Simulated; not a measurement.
# InP3: the cost of one run

Program: an electronic-structure code. Level of theory: DFT PBE, scalar-relativistic, plane waves, PAW. These are calculated values, not measurements.

**1. The starting structure**

It takes space group R-3m (No. 166, trigonal). Conventional cell: a = 7.449 Å, b = 7.449 Å, c = 9.885 Å, α = 90.00°, β = 90.00°, γ = 120.00°. In (site symmetry 3m) has 6 P at 2.64 to 2.90 Å in its first shell of neighbours. Around P (site symmetry m) lie 2 P at 2.20 Å and 2 In at 2.64 to 2.90 Å.

Coordinates:

```xyz
64
Lattice="7.4490 4.3007 6.5900 -7.4490 4.3007 6.5900 0.0000 -8.6014 6.5900" Properties=species:S:1:pos:R:3 pbc="T T T"
In    0.0000    0.0000    2.7233
In    0.0000   -4.3007    6.0183
In   -3.7245    2.1503    6.0183
In   -3.7245   -2.1503    9.3133
In    3.7245    2.1503    6.0183
In    3.7245   -2.1503    9.3133
In    0.0000    4.3007    9.3133
In    0.0000    0.0000   12.6083
In    0.0000    0.0000    7.1617
In    0.0000   -4.3007   10.4567
In   -3.7245    2.1503   10.4567
In   -3.7245   -2.1503   13.7517
In    3.7245    2.1503   10.4567
In    3.7245   -2.1503   13.7517
In    0.0000    4.3007   13.7517
In    0.0000    0.0000   17.0467
P     2.0667   -1.1932    6.0430
P     2.0667   -5.4939    9.3380
P    -1.6578    0.9571    9.3380
P    -1.6578   -3.3436   12.6330
P     5.7912    0.9571    9.3380
P     5.7912   -3.3436   12.6330
P     2.0667    3.1075   12.6330
P     2.0667   -1.1932   15.9280
P     0.0000    2.3864    6.0430
P     0.0000   -1.9142    9.3380
P    -3.7245    4.5368    9.3380
P    -3.7245    0.2361   12.6330
P     3.7245    4.5368    9.3380
P     3.7245    0.2361   12.6330
P     0.0000    6.6871   12.6330
P     0.0000    2.3864   15.9280
P    -2.0667   -1.1932    6.0430
P    -2.0667   -5.4939    9.3380
P    -5.7912    0.9571    9.3380
P    -5.7912   -3.3436   12.6330
P     1.6578    0.9571    9.3380
P     1.6578   -3.3436   12.6330
P    -2.0667    3.1075   12.6330
P    -2.0667   -1.1932   15.9280
P    -2.0667    1.1932    3.8420
P    -2.0667   -3.1075    7.1370
P    -5.7912    3.3436    7.1370
P    -5.7912   -0.9571   10.4320
P     1.6578    3.3436    7.1370
P     1.6578   -0.9571   10.4320
P    -2.0667    5.4939   10.4320
P    -2.0667    1.1932   13.7270
P     2.0667    1.1932    3.8420
P     2.0667   -3.1075    7.1370
P    -1.6578    3.3436    7.1370
P    -1.6578   -0.9571   10.4320
P     5.7912    3.3436    7.1370
P     5.7912   -0.9571   10.4320
P     2.0667    5.4939   10.4320
P     2.0667    1.1932   13.7270
P     0.0000   -2.3864    3.8420
P     0.0000   -6.6871    7.1370
P    -3.7245   -0.2361    7.1370
P    -3.7245   -4.5368   10.4320
P     3.7245   -0.2361    7.1370
P     3.7245   -4.5368   10.4320
P     0.0000    1.9142   10.4320
P     0.0000   -2.3864   13.7270
```

The runs take a perfect supercell of 64 atoms; the defect goes to fractional position (0.398, 0.121, 0.398).

**2. The perfect supercell**

Input file input.yaml:

```yaml
crystal:
  lattice:
    - [7.449, 4.300682, 6.59]
    - [-7.449, 4.300682, 6.59]
    - [0.0, -8.601364, 6.59]
  atoms:
    - { symbol: In, position: [0.13775, 0.13775, 0.13775] }
    - { symbol: In, position: [0.13775, 0.13775, 0.63775] }
    - { symbol: In, position: [0.13775, 0.63775, 0.13775] }
    - { symbol: In, position: [0.13775, 0.63775, 0.63775] }
    - { symbol: In, position: [0.63775, 0.13775, 0.13775] }
    - { symbol: In, position: [0.63775, 0.13775, 0.63775] }
    - { symbol: In, position: [0.63775, 0.63775, 0.13775] }
    - { symbol: In, position: [0.63775, 0.63775, 0.63775] }
    - { symbol: In, position: [0.36225, 0.36225, 0.36225] }
    - { symbol: In, position: [0.36225, 0.36225, 0.86225] }
    - { symbol: In, position: [0.36225, 0.86225, 0.36225] }
    - { symbol: In, position: [0.36225, 0.86225, 0.86225] }
    - { symbol: In, position: [0.86225, 0.36225, 0.36225] }
    - { symbol: In, position: [0.86225, 0.36225, 0.86225] }
    - { symbol: In, position: [0.86225, 0.86225, 0.36225] }
    - { symbol: In, position: [0.86225, 0.86225, 0.86225] }
    - { symbol: P, position: [0.39815, 0.1207, 0.39815] }
    - { symbol: P, position: [0.39815, 0.1207, 0.89815] }
    - { symbol: P, position: [0.39815, 0.6207, 0.39815] }
    - { symbol: P, position: [0.39815, 0.6207, 0.89815] }
    - { symbol: P, position: [0.89815, 0.1207, 0.39815] }
    - { symbol: P, position: [0.89815, 0.1207, 0.89815] }
    - { symbol: P, position: [0.89815, 0.6207, 0.39815] }
    - { symbol: P, position: [0.89815, 0.6207, 0.89815] }
    - { symbol: P, position: [0.39815, 0.39815, 0.1207] }
    - { symbol: P, position: [0.39815, 0.39815, 0.6207] }
    - { symbol: P, position: [0.39815, 0.89815, 0.1207] }
    - { symbol: P, position: [0.39815, 0.89815, 0.6207] }
    - { symbol: P, position: [0.89815, 0.39815, 0.1207] }
    - { symbol: P, position: [0.89815, 0.39815, 0.6207] }
    - { symbol: P, position: [0.89815, 0.89815, 0.1207] }
    - { symbol: P, position: [0.89815, 0.89815, 0.6207] }
    - { symbol: P, position: [0.1207, 0.39815, 0.39815] }
    - { symbol: P, position: [0.1207, 0.39815, 0.89815] }
    - { symbol: P, position: [0.1207, 0.89815, 0.39815] }
    - { symbol: P, position: [0.1207, 0.89815, 0.89815] }
    - { symbol: P, position: [0.6207, 0.39815, 0.39815] }
    - { symbol: P, position: [0.6207, 0.39815, 0.89815] }
    - { symbol: P, position: [0.6207, 0.89815, 0.39815] }
    - { symbol: P, position: [0.6207, 0.89815, 0.89815] }
    - { symbol: P, position: [0.10185, 0.3793, 0.10185] }
    - { symbol: P, position: [0.10185, 0.3793, 0.60185] }
    - { symbol: P, position: [0.10185, 0.8793, 0.10185] }
    - { symbol: P, position: [0.10185, 0.8793, 0.60185] }
    - { symbol: P, position: [0.60185, 0.3793, 0.10185] }
    - { symbol: P, position: [0.60185, 0.3793, 0.60185] }
    - { symbol: P, position: [0.60185, 0.8793, 0.10185] }
    - { symbol: P, position: [0.60185, 0.8793, 0.60185] }
    - { symbol: P, position: [0.3793, 0.10185, 0.10185] }
    - { symbol: P, position: [0.3793, 0.10185, 0.60185] }
    - { symbol: P, position: [0.3793, 0.60185, 0.10185] }
    - { symbol: P, position: [0.3793, 0.60185, 0.60185] }
    - { symbol: P, position: [0.8793, 0.10185, 0.10185] }
    - { symbol: P, position: [0.8793, 0.10185, 0.60185] }
    - { symbol: P, position: [0.8793, 0.60185, 0.10185] }
    - { symbol: P, position: [0.8793, 0.60185, 0.60185] }
    - { symbol: P, position: [0.10185, 0.10185, 0.3793] }
    - { symbol: P, position: [0.10185, 0.10185, 0.8793] }
    - { symbol: P, position: [0.10185, 0.60185, 0.3793] }
    - { symbol: P, position: [0.10185, 0.60185, 0.8793] }
    - { symbol: P, position: [0.60185, 0.10185, 0.3793] }
    - { symbol: P, position: [0.60185, 0.10185, 0.8793] }
    - { symbol: P, position: [0.60185, 0.60185, 0.3793] }
    - { symbol: P, position: [0.60185, 0.60185, 0.8793] }
basis:
  ecutwfc: 420
  fft_grid_basis: typed
kpoints:
  mp_grid: { grid: [3, 3, 3] }
hamiltonian:
  xc: pbe
  pseudopotentials: { kind: paw }
scf:
  occupations: { method: gaussian, width: 0.05 }
output:
  forces: true
  stress: false
  eigenvalues: true
  bader: false
  write_density: true
  volumetric_format: npy
```

On the command line:

```
> dft run input.yaml --threads 8 --pin off --max-ram 16384MiB --backend cpu --events-out ev --progress --plain --runs-dir out
```

Q: Estimate wall time and peak memory on 8 threads of Arm Neoverse V1, shared host.

About 24 s, with a peak of 10 GiB.
